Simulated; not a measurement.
# Pt in [Xe] 4f14 5d9 6s1: an all-electron calculation

Wanted: eigenvalues, radial structure and energy terms of neutral platinum.

Method: scalar-relativistic Kohn-Sham, LDA (Slater exchange, VWN5 correlation), spin-polarised, spherical densities, point nucleus; open shells are filled with parallel spins first. Code: a radial shooting solver on a logarithmic mesh, Libxc functionals.

## (1) What is computed

```
element       : platinum (Z = 78)
charge        : 0
electrons     : 78
configuration : [Xe] 4f14 5d9 6s1
```

The outer shells:

Pt
```
[Xe] core
4f [↑↓][↑↓][↑↓][↑↓][↑↓][↑↓][↑↓]
5d [↑↓][↑↓][↑↓][↑↓][↑ ]
6s [↑ ]
```

## (2) The calculation

Settings of this run:

```text
Z 78
configuration [Xe] 4f14 5d9 6s1
relativity scalar-relativistic
functional lda,vwn5
spin polarised
nucleus point
c 137.035999084
```

The run is started by

```sh
> python run_ks.py task.json out
```

This one command runs every case of the session in turn.

Q: Predict the outcome of this run.

The runs gave:

| quantity | value |
| --- | --- |
| total energy | -18403.2856 hartree |
| exchange-correlation share of it | 1.87 % |
| −T/E | 1.1153 |
| highest occupied level | 5d down, -5.917 eV |
| most extended occupied level | 6s up, <r> = 2.88 bohr |
| radius at density 0.001 e/bohr³ | 4.34 bohr |
| maxima of the radial density | 4 |
| ionisation energy, NIST | 8.959 (exp.) eV |

The radial density shows 4 maxima for 6 occupied principal shells; where shells overlap, one shows as a shoulder or not at all. −T/E is 1.115: with relativity the kinetic term as defined here no longer equals −E. Minus the highest eigenvalue, 5.917 eV, is 66 % of the tabulated ionisation energy (8.959 eV); the potential of a semilocal functional falls off too fast, so its top eigenvalue is too shallow. Open shells are spherical and high-spin; term and fine-structure splittings are not resolved. Spin-orbit splitting is averaged out at the scalar-relativistic level.

**Sources of the measured values.**

From NIST: ionisation energy of Pt 8.95883 eV.

Run time: the run behind this took 0.31 s (wall time) on one thread (processor not recorded).
